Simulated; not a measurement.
# Ge2H3 (doublet): wave-function methods side by side at distance Ge1–H3 = 1.683 Å, cc-pVDZ

Aim: climb from Hartree-Fock through coupled cluster and multireference methods for Ge2H3 (doublet) at one geometry and basis, and see what each rung misses.

The runs use an electronic-structure code, Gaussian basis; cc-pVDZ, core rule «outside noble gas», up to 28 orbitals frozen.

Plan: UHF; CCSD(T) on ROHF; CCSD(T) on UHF; BCCD(T) on ROHF; CISD; CCSDT(Q) on ROHF; CCSDT(Q) on UHF; CASSCF and MRCISD+Q, 3 electrons in 3 orbitals; CASSCF and NEVPT2, 3 electrons in 3 orbitals.

25 further runs of the same task are left out: 1 for a known fault of the program, 1 for a mislabelled method, 15 that didn't finish, 8 set aside as unsound or not needed.

## (1) The geometry

The geometry derives from a PBE0/def2-TZVP stationary point (not a proven minimum). One bond is set to the value named and the two fragments are kept rigid. No spin-orbit coupling is included. The filled d shell of Ge may be among the frozen orbitals whatever the setting's name suggests; the logs give the count.

5 atoms, charge 0, spin multiplicity 2.

Atoms are counted from 1 here; the program's logs count them from 0.

Bond lengths: Ge1–Ge2 2.405 Å, Ge1–H3 1.683 Å, Ge1–H4 1.548 Å, Ge2–H5 1.595 Å. Angles: Ge2–Ge1–H3 130.0°, Ge2–Ge1–H4 123.8°, H3–Ge1–H4 106.2°, Ge1–Ge2–H5 87.5°.

In the tables R marks a restricted open-shell determinant and U an unrestricted one; 'pair' is the active space of 3 electrons in 3 orbitals; energies count from the table's Hartree-Fock row.

## (2) UHF

The input, in.yaml:

```yaml
crystal:
  periodic: [false, false, false]
  atoms:
    - {symbol: Ge, position_ang: [0.000000, 0.012470, 1.180663]}
    - {symbol: Ge, position_ang: [0.000000, -0.035053, -1.223938]}
    - {symbol: H, position_ang: [0.000000, 1.323657, 2.235782]}
    - {symbol: H, position_ang: [0.000000, -1.255956, 2.068039]}
    - {symbol: H, position_ang: [0.000000, 1.559809, -1.185037]}
basis:
  gaussian: {orbitals: cc-pVDZ}
magnetization: {spin_polarized: true, initial_magnetization: 1}
hamiltonian: {xc: hf}
output: {orbitals: {seedname: orbitals}}
```

Started as:

```bash
$ dft run in.yaml --threads 1 --pin off --events-out ev --progress --plain --max-ram 2393MiB
```

Output:

```text
Functional definition: HF
  name "HF"
  cite "Fock, Z. Phys. 61, 126 (1930) doi:10.1007/BF01340294"
  parent pbe
  exchange = exact_x
  correlation = 0
786 factors; integrals over basis functions are off by at most 1.2e-3 eV
mean field evaluation 1: about -112990.6554 eV, gradient 7.0e0 eV
mean field evaluation 2: about -112990.6593 eV, gradient 7.0e0 eV
mean field evaluation 4: about -112991.3073 eV, gradient 8.6e-1 eV
mean field evaluation 8: about -112991.3420 eV, gradient 5.5e-2 eV
mean field evaluation 16: about -112991.1209 eV, gradient 1.3e0 eV
mean field evaluation 32: about -112985.8487 eV, gradient 1.1e1 eV
mean field -112991.34208983 eV, -4152.3552335187 hartree, gradient 2.7e-5 eV, S^2 0.763051; 0 other end points of the search recorded, 0 dependent functions left out
reference -112991.34208983 eV, -4152.3552335187 hartree; 34, 33 occupied and 35, 36 virtual orbitals, 786 factors
Total energy: -112991.34208983 eV, -4152.3552335187 hartree
```

It took 2.5 s on 1 thread of AMD EPYC 9R14, shared host.

From the report: ⟨S²⟩ of the determinant 0.763 (pure doublet: 0.75).

## (3) CCSD(T) on ROHF

Changes to in.yaml since step 2:

```diff
@@ -10,4 +10,4 @@
   gaussian: {orbitals: cc-pVDZ}
-magnetization: {spin_polarized: true, initial_magnetization: 1}
-hamiltonian: {xc: hf}
-output: {orbitals: {seedname: orbitals}}
+magnetization: {spin_polarized: false, initial_magnetization: 1}
+correlation: {method: ccsd_t, electrons: outside_noble_gas}
+output: {forces: true}
```

Same command.

Output:

```text
Functional definition: HF
  name "HF"
  cite "Fock, Z. Phys. 61, 126 (1930) doi:10.1007/BF01340294"
  parent pbe
  exchange = exact_x
  correlation = 0
786 factors; integrals over basis functions are off by at most 1.2e-3 eV
mean field evaluation 1: about -112990.6572 eV, gradient 9.3e0 eV
mean field evaluation 2: about -112990.6609 eV, gradient 9.3e0 eV
mean field evaluation 4: about -112991.2553 eV, gradient 1.1e0 eV
mean field evaluation 8: about -112991.2743 eV, gradient 9.0e-3 eV
mean field evaluation 16: about -112991.2503 eV, gradient 1.1e0 eV
mean field evaluation 32: about -112989.5524 eV, gradient 6.0e-4 eV
mean field evaluation 64: about -112988.2105 eV, gradient 2.2e-1 eV
mean field -112991.27433113 eV, -4152.3527434324 hartree, gradient 1.6e-6 eV, S^2 0.750000; 2 other end points of the search recorded, 0 dependent functions left out
mean field evaluation 96: about -112991.3369 eV, gradient 1.7e-1 eV
determinant -112991.27433113 eV, -4152.3527434324 hartree, with singles and doubles -112996.86100007 eV, -4152.5580497294 hartree
determinant -112989.55243992 eV, -4152.2894650975 hartree, with singles and doubles -112995.56901105 eV, -4152.5105700085 hartree
determinant -112988.20931455 eV, -4152.2401061506 hartree, with singles and doubles -112994.08033659 eV, -4152.4558622313 hartree
28 core orbitals not correlated: weight in the atoms' cores, before any rotation towards them, 1.000 or more for the frozen orbitals, at most 0.000 for the correlated occupied ones
reference -112991.27433113 eV, -4152.3527434324 hartree; 6, 5 occupied and 35, 36 virtual orbitals, 786 factors
second order -4.47279014 eV of doubles, -0.03564685 eV of singles
cycle   1  -5.58652063 eV  change    1.5e-4 eV  update   7.3e-4
cycle   2  -5.58642745 eV  change    9.3e-5 eV  update   5.3e-4
cycle   3  -5.58637174 eV  change    5.6e-5 eV  update   2.2e-4
cycle   4  -5.58639979 eV  change   -2.8e-5 eV  update   7.1e-5
cycle   5  -5.58645880 eV  change   -5.9e-5 eV  update   1.6e-5
cycle   6  -5.58647790 eV  change   -1.9e-5 eV  update   6.3e-6
cycle   7  -5.58647308 eV  change    4.8e-6 eV  update   2.1e-6
cycle   8  -5.58647098 eV  change    2.1e-6 eV  update   5.7e-7
perturbative correction -0.17824445 eV, -0.0065503627 hartree
the calculation of the forces begins
Total energy: -112997.03904656 eV, -4152.5645928170 hartree
Atom 0 at     0.000000     0.012470     1.180663 Å, force    -0.000000     1.254760     1.284104 eV/Å
Atom 1 at     0.000000    -0.035053    -1.223938 Å, force     0.000000    -0.052721    -0.385034 eV/Å
Atom 2 at     0.000000     1.323657     2.235782 Å, force     0.000000    -1.208273    -0.954477 eV/Å
Atom 3 at     0.000000    -1.255956     2.068039 Å, force     0.000000    -0.084233     0.102777 eV/Å
Atom 4 at     0.000000     1.559809    -1.185037 Å, force    -0.000000     0.090467    -0.047370 eV/Å
Dipole moment:    -0.000000    -0.035735     0.077124 e Å
```

It took 11 s on 1 thread of AMD EPYC 9R14, shared host.

From the report: correlation -5.7647 eV; T1 0.018; largest double amplitude 0.06.

## (4) CCSD(T) on UHF

Changes to in.yaml since step 3:

```diff
@@ -10,3 +10,3 @@
   gaussian: {orbitals: cc-pVDZ}
-magnetization: {spin_polarized: false, initial_magnetization: 1}
+magnetization: {spin_polarized: true, initial_magnetization: 1}
 correlation: {method: ccsd_t, electrons: outside_noble_gas}
```

The command is unchanged.

Output:

```text
Functional definition: HF
  name "HF"
  cite "Fock, Z. Phys. 61, 126 (1930) doi:10.1007/BF01340294"
  parent pbe
  exchange = exact_x
  correlation = 0
786 factors; integrals over basis functions are off by at most 1.2e-3 eV
mean field evaluation 1: about -112990.6554 eV, gradient 7.0e0 eV
mean field evaluation 2: about -112990.6593 eV, gradient 7.0e0 eV
mean field evaluation 4: about -112991.3073 eV, gradient 8.6e-1 eV
mean field evaluation 8: about -112991.3420 eV, gradient 5.5e-2 eV
mean field evaluation 16: about -112991.2239 eV, gradient 2.3e0 eV
mean field evaluation 32: about -112991.3421 eV, gradient 1.7e-6 eV
mean field evaluation 64: about -112988.7468 eV, gradient 6.2e-4 eV
mean field evaluation 96: about -112988.1802 eV, gradient 2.3e-3 eV
mean field evaluation 128: about -112988.7467 eV, gradient 1.7e-2 eV
mean field -112991.34208983 eV, -4152.3552335187 hartree, gradient 1.7e-6 eV, S^2 0.763051; 7 other end points of the search recorded, 0 dependent functions left out
determinant -112991.34208983 eV, -4152.3552335187 hartree, with singles and doubles -112996.86477851 eV, -4152.5581885842 hartree
determinant -112989.80763756 eV, -4152.2988434380 hartree, with singles and doubles -112995.45662025 eV, -4152.5064397227 hartree
determinant -112989.63695199 eV, -4152.2925708591 hartree, with singles and doubles -112995.56618419 eV, -4152.5104661232 hartree
determinant -112988.74676205 eV, -4152.2598569820 hartree, with singles and doubles -112994.02424629 eV, -4152.4538009506 hartree
determinant -112988.26587966 eV, -4152.2421848801 hartree, with singles and doubles -112994.08366487 eV, -4152.4559845434 hartree
determinant -112988.18018463 eV, -4152.2390356459 hartree, with singles and doubles -112993.86396274 eV, -4152.4479106390 hartree
28 core orbitals not correlated: weight in the atoms' cores, before any rotation towards them, 1.000 or more for the frozen orbitals, at most 0.000 for the correlated occupied ones
reference -112991.34208983 eV, -4152.3552335187 hartree; 6, 5 occupied and 35, 36 virtual orbitals, 786 factors
second order -4.42914752 eV of doubles, -0.00000000 eV of singles
cycle   1  -5.52261657 eV  change    7.2e-5 eV  update   1.0e-3
cycle   2  -5.52258039 eV  change    3.6e-5 eV  update   7.3e-4
cycle   3  -5.52250741 eV  change    7.3e-5 eV  update   3.3e-4
cycle   4  -5.52250033 eV  change    7.1e-6 eV  update   1.2e-4
cycle   5  -5.52261372 eV  change   -1.1e-4 eV  update   2.6e-5
cycle   6  -5.52265545 eV  change   -4.2e-5 eV  update   1.0e-5
cycle   7  -5.52265372 eV  change    1.7e-6 eV  update   3.6e-6
cycle   8  -5.52265049 eV  change    3.2e-6 eV  update   1.4e-6
cycle   9  -5.52264994 eV  change    5.6e-7 eV  update   5.8e-7
cycle  10  -5.52265026 eV  change   -3.2e-7 eV  update   2.3e-7
perturbative correction -0.17565017 eV, -0.0064550248 hartree
the calculation of the forces begins
Total energy: -112997.04039026 eV, -4152.5646421971 hartree
Atom 0 at     0.000000     0.012470     1.180663 Å, force     0.000000     1.254484     1.282436 eV/Å
Atom 1 at     0.000000    -0.035053    -1.223938 Å, force    -0.000000    -0.052429    -0.382744 eV/Å
Atom 2 at     0.000000     1.323657     2.235782 Å, force     0.000000    -1.208525    -0.954873 eV/Å
Atom 3 at     0.000000    -1.255956     2.068039 Å, force    -0.000000    -0.083964     0.102661 eV/Å
Atom 4 at     0.000000     1.559809    -1.185037 Å, force     0.000000     0.090433    -0.047480 eV/Å
Dipole moment:     0.000000    -0.035710     0.077129 e Å
```

Wall time 14 s (1 thread of AMD EPYC 9R14, shared host).

From the report: ⟨S²⟩ of the determinant 0.763 (pure doublet: 0.75); correlation -5.6983 eV; T1 0.019; largest double amplitude 0.06.

## (5) BCCD(T) on ROHF

Changes to in.yaml since step 4:

```diff
@@ -10,4 +10,3 @@
   gaussian: {orbitals: cc-pVDZ}
-magnetization: {spin_polarized: true, initial_magnetization: 1}
-correlation: {method: ccsd_t, electrons: outside_noble_gas}
-output: {forces: true}
+magnetization: {spin_polarized: false, initial_magnetization: 1}
+correlation: {method: bccd_t, electrons: outside_noble_gas}
```

Same command.

Output:

```text
Functional definition: HF
  name "HF"
  cite "Fock, Z. Phys. 61, 126 (1930) doi:10.1007/BF01340294"
  parent pbe
  exchange = exact_x
  correlation = 0
786 factors; integrals over basis functions are off by at most 1.2e-3 eV
mean field evaluation 1: about -112990.6572 eV, gradient 9.3e0 eV
mean field evaluation 2: about -112990.6609 eV, gradient 9.3e0 eV
mean field evaluation 4: about -112991.2553 eV, gradient 1.1e0 eV
mean field evaluation 8: about -112991.2743 eV, gradient 9.0e-3 eV
mean field evaluation 16: about -112991.2503 eV, gradient 1.1e0 eV
mean field evaluation 32: about -112989.5524 eV, gradient 6.0e-4 eV
mean field evaluation 64: about -112988.2105 eV, gradient 2.2e-1 eV
mean field -112991.27433113 eV, -4152.3527434324 hartree, gradient 1.6e-6 eV, S^2 0.750000; 2 other end points of the search recorded, 0 dependent functions left out
mean field evaluation 96: about -112991.3369 eV, gradient 1.7e-1 eV
determinant -112991.27433113 eV, -4152.3527434324 hartree, with singles and doubles -112996.86100007 eV, -4152.5580497294 hartree
determinant -112989.55243992 eV, -4152.2894650975 hartree, with singles and doubles -112995.56901105 eV, -4152.5105700085 hartree
determinant -112988.20931455 eV, -4152.2401061506 hartree, with singles and doubles -112994.08033659 eV, -4152.4558622313 hartree
28 core orbitals not correlated: weight in the atoms' cores, before any rotation towards them, 1.000 or more for the frozen orbitals, at most 0.000 for the correlated occupied ones
reference -112991.27433113 eV, -4152.3527434324 hartree; 6, 5 occupied and 35, 36 virtual orbitals, 786 factors
second order -4.47279014 eV of doubles, -0.03564685 eV of singles
cycle   1  -5.58282968 eV  change    3.8e-3 eV  update   3.9e-3
cycle   2  -5.58210997 eV  change    7.2e-4 eV  update   1.4e-3
cycle   3  -5.58132932 eV  change    7.8e-4 eV  update   8.6e-4
cycle   4  -5.58127259 eV  change    5.7e-5 eV  update   4.7e-4
cycle   5  -5.58135759 eV  change   -8.5e-5 eV  update   2.2e-4
cycle   6  -5.58134621 eV  change    1.1e-5 eV  update   9.2e-5
cycle   7  -5.58134556 eV  change    6.4e-7 eV  update   3.5e-5
cycle   8  -5.58134543 eV  change    1.3e-7 eV  update   1.2e-5
perturbative correction -0.18446654 eV, -0.0067790204 hartree
Total energy: -112997.04014310 eV, -4152.5646331143 hartree
```

Wall time 6.5 s (1 thread of AMD EPYC 9R14, shared host).

From the report: correlation -5.7658 eV; largest double amplitude 0.06.

## (6) CISD

Changes to in.yaml since step 5:

```diff
@@ -11,2 +11,2 @@
 magnetization: {spin_polarized: false, initial_magnetization: 1}
-correlation: {method: bccd_t, electrons: outside_noble_gas}
+correlation: {active_space: {ras: {orbitals: [5, 1, 35], electrons: 11, max_holes: 2, max_particles: 2}, fixed_orbitals: true}}
```

The command is unchanged.

Output:

```text
Functional definition: HF
  name "HF"
  cite "Fock, Z. Phys. 61, 126 (1930) doi:10.1007/BF01340294"
  parent pbe
  exchange = exact_x
  correlation = 0
786 factors; integrals over basis functions are off by at most 1.2e-3 eV
mean field evaluation 1: about -112990.6572 eV, gradient 9.3e0 eV
mean field evaluation 2: about -112990.6609 eV, gradient 9.3e0 eV
mean field evaluation 4: about -112991.2553 eV, gradient 1.1e0 eV
mean field evaluation 8: about -112991.2743 eV, gradient 9.0e-3 eV
mean field -112991.27433113 eV, -4152.3527434324 hartree, gradient 1.6e-6 eV, S^2 0.750000; 0 other end points of the search recorded, 0 dependent functions left out
reference -112991.27433113 eV, -4152.3527434324 hartree; 34, 33 occupied and 35, 36 virtual orbitals, 786 factors
state -112996.37199633 eV, -4152.5400791732 hartree
Total energy: -112996.37199633 eV, -4152.5400791732 hartree
```

It took 3 s on 1 thread of AMD EPYC 9R14, shared host.

From the report: 45,386 determinants.

## (7) CCSDT(Q) on ROHF

Changes to in.yaml since step 6:

```diff
@@ -11,2 +11,2 @@
 magnetization: {spin_polarized: false, initial_magnetization: 1}
-correlation: {active_space: {ras: {orbitals: [5, 1, 35], electrons: 11, max_holes: 2, max_particles: 2}, fixed_orbitals: true}}
+correlation: {method: ccsdt_q, electrons: outside_noble_gas}
```

The command is unchanged.

Output:

```text
Functional definition: HF
  name "HF"
  cite "Fock, Z. Phys. 61, 126 (1930) doi:10.1007/BF01340294"
  parent pbe
  exchange = exact_x
  correlation = 0
1388 factors; integrals over basis functions are off by at most 2.3e-7 eV
mean field evaluation 1: about -112990.6379 eV, gradient 9.3e0 eV
mean field evaluation 2: about -112990.6591 eV, gradient 9.3e0 eV
mean field evaluation 4: about -112991.2544 eV, gradient 1.1e0 eV
mean field evaluation 8: about -112991.2738 eV, gradient 1.3e-1 eV
mean field evaluation 16: about -112991.2281 eV, gradient 1.1e0 eV
mean field evaluation 32: about -112989.5508 eV, gradient 2.1e-1 eV
mean field evaluation 64: about -112989.5523 eV, gradient 8.4e-2 eV
mean field -112991.27447565 eV, -4152.3527487434 hartree, gradient 2.9e-6 eV, S^2 0.750000; 2 other end points of the search recorded, 0 dependent functions left out
mean field evaluation 96: about -112991.3236 eV, gradient 4.3e-1 eV
determinant -112991.27447565 eV, -4152.3527487434 hartree, with singles and doubles -112996.86115057 eV, -4152.5580552602 hartree
determinant -112989.55257966 eV, -4152.2894702330 hartree, with singles and doubles -112995.56915925 eV, -4152.5105754547 hartree
determinant -112988.20945435 eV, -4152.2401112882 hartree, with singles and doubles -112994.08048936 eV, -4152.4558678454 hartree
28 core orbitals not correlated: weight in the atoms' cores, before any rotation towards them, 1.000 or more for the frozen orbitals, at most 0.000 for the correlated occupied ones
reference -112991.27447565 eV, -4152.3527487434 hartree; 6, 5 occupied and 35, 36 virtual orbitals, 1388 factors
second order -4.47283118 eV of doubles, -0.03564682 eV of singles
cycle   1  -5.27187385 eV  change   -7.6e-1 eV  update   8.6e-2
cycle   2  -5.73198300 eV  change   -4.6e-1 eV  update   3.9e-2
cycle   3  -5.80053793 eV  change   -6.9e-2 eV  update   1.6e-2
cycle   4  -5.80150743 eV  change   -9.7e-4 eV  update   6.9e-3
cycle   5  -5.80381225 eV  change   -2.3e-3 eV  update   3.0e-3
cycle   6  -5.80258855 eV  change    1.2e-3 eV  update   1.7e-3
cycle   7  -5.80214755 eV  change    4.4e-4 eV  update   7.4e-4
cycle   8  -5.80274929 eV  change   -6.0e-4 eV  update   3.6e-4
cycle   9  -5.80273913 eV  change    1.0e-5 eV  update   1.5e-4
cycle  10  -5.80255519 eV  change    1.8e-4 eV  update   6.7e-5
cycle  11  -5.80256234 eV  change   -7.2e-6 eV  update   3.3e-5
cycle  12  -5.80258590 eV  change   -2.4e-5 eV  update   1.5e-5
cycle  13  -5.80260743 eV  change   -2.2e-5 eV  update   6.4e-6
cycle  14  -5.80260967 eV  change   -2.2e-6 eV  update   2.8e-6
cycle  15  -5.80260619 eV  change    3.5e-6 eV  update   1.2e-6
cycle  16  -5.80260500 eV  change    1.2e-6 eV  update   5.7e-7
perturbative correction -0.00977561 eV, -0.0003592471 hartree
Total energy: -112997.08685626 eV, -4152.5663497911 hartree
```

Wall time 29 s (1 thread of AMD EPYC 9R14, shared host); peak memory 0.58 GiB.

From the report: correlation -5.8124 eV; T1 0.019; largest double amplitude 0.07.

## (8) CCSDT(Q) on UHF

Changes to in.yaml since step 7:

```diff
@@ -10,3 +10,3 @@
   gaussian: {orbitals: cc-pVDZ}
-magnetization: {spin_polarized: false, initial_magnetization: 1}
+magnetization: {spin_polarized: true, initial_magnetization: 1}
 correlation: {method: ccsdt_q, electrons: outside_noble_gas}
```

Same command.

Output:

```text
Functional definition: HF
  name "HF"
  cite "Fock, Z. Phys. 61, 126 (1930) doi:10.1007/BF01340294"
  parent pbe
  exchange = exact_x
  correlation = 0
1388 factors; integrals over basis functions are off by at most 2.3e-7 eV
mean field evaluation 1: about -112990.6362 eV, gradient 7.0e0 eV
mean field evaluation 2: about -112990.6574 eV, gradient 7.0e0 eV
mean field evaluation 4: about -112991.3070 eV, gradient 8.7e-1 eV
mean field evaluation 8: about -112991.3390 eV, gradient 1.8e-1 eV
mean field evaluation 16: about -112991.2020 eV, gradient 2.3e0 eV
mean field evaluation 32: about -112991.3015 eV, gradient 5.3e-1 eV
mean field evaluation 64: about -112988.7119 eV, gradient 1.1e0 eV
mean field evaluation 96: about -112988.2660 eV, gradient 6.1e-4 eV
mean field evaluation 128: about -112989.6951 eV, gradient 7.2e-1 eV
mean field -112991.34223448 eV, -4152.3552388347 hartree, gradient 2.1e-6 eV, S^2 0.763051; 6 other end points of the search recorded, 0 dependent functions left out
determinant -112991.34223448 eV, -4152.3552388347 hartree, with singles and doubles -112996.86492951 eV, -4152.5581941337 hartree
determinant -112989.80778462 eV, -4152.2988488425 hartree, with singles and doubles -112995.45673719 eV, -4152.5064440204 hartree
determinant -112988.74691465 eV, -4152.2598625900 hartree, with singles and doubles -112994.02440136 eV, -4152.4538066493 hartree
determinant -112988.26601971 eV, -4152.2421900270 hartree, with singles and doubles -112994.08381461 eV, -4152.4559900462 hartree
determinant -112988.18033829 eV, -4152.2390412929 hartree, with singles and doubles -112993.86412542 eV, -4152.4479166171 hartree
28 core orbitals not correlated: weight in the atoms' cores, before any rotation towards them, 1.000 or more for the frozen orbitals, at most 0.000 for the correlated occupied ones
reference -112991.34223448 eV, -4152.3552388347 hartree; 6, 5 occupied and 35, 36 virtual orbitals, 1388 factors
second order -4.42918820 eV of doubles, -0.00000000 eV of singles
cycle   1  -5.19569180 eV  change   -7.7e-1 eV  update   8.7e-2
cycle   2  -5.66357342 eV  change   -4.7e-1 eV  update   4.0e-2
cycle   3  -5.73369025 eV  change   -7.0e-2 eV  update   1.7e-2
cycle   4  -5.73570636 eV  change   -2.0e-3 eV  update   8.2e-3
cycle   5  -5.73814450 eV  change   -2.4e-3 eV  update   3.8e-3
cycle   6  -5.73664616 eV  change    1.5e-3 eV  update   2.1e-3
cycle   7  -5.73626500 eV  change    3.8e-4 eV  update   8.6e-4
cycle   8  -5.73694939 eV  change   -6.8e-4 eV  update   4.1e-4
cycle   9  -5.73691403 eV  change    3.5e-5 eV  update   1.6e-4
cycle  10  -5.73671051 eV  change    2.0e-4 eV  update   7.5e-5
cycle  11  -5.73672227 eV  change   -1.2e-5 eV  update   3.7e-5
cycle  12  -5.73674974 eV  change   -2.7e-5 eV  update   1.7e-5
cycle  13  -5.73677365 eV  change   -2.4e-5 eV  update   7.3e-6
cycle  14  -5.73677596 eV  change   -2.3e-6 eV  update   3.1e-6
cycle  15  -5.73677226 eV  change    3.7e-6 eV  update   1.4e-6
cycle  16  -5.73677078 eV  change    1.5e-6 eV  update   6.6e-7
cycle  17  -5.73677052 eV  change    2.6e-7 eV  update   3.1e-7
perturbative correction -0.00992071 eV, -0.0003645793 hartree
Total energy: -112997.08892571 eV, -4152.5664258421 hartree
```

It took 30 s on 1 thread of AMD EPYC 9R14, shared host; peak memory 0.48 GiB.

From the report: ⟨S²⟩ of the determinant 0.763 (pure doublet: 0.75); correlation -5.7467 eV; T1 0.020; largest double amplitude 0.07.

[end of part 1 of 2]
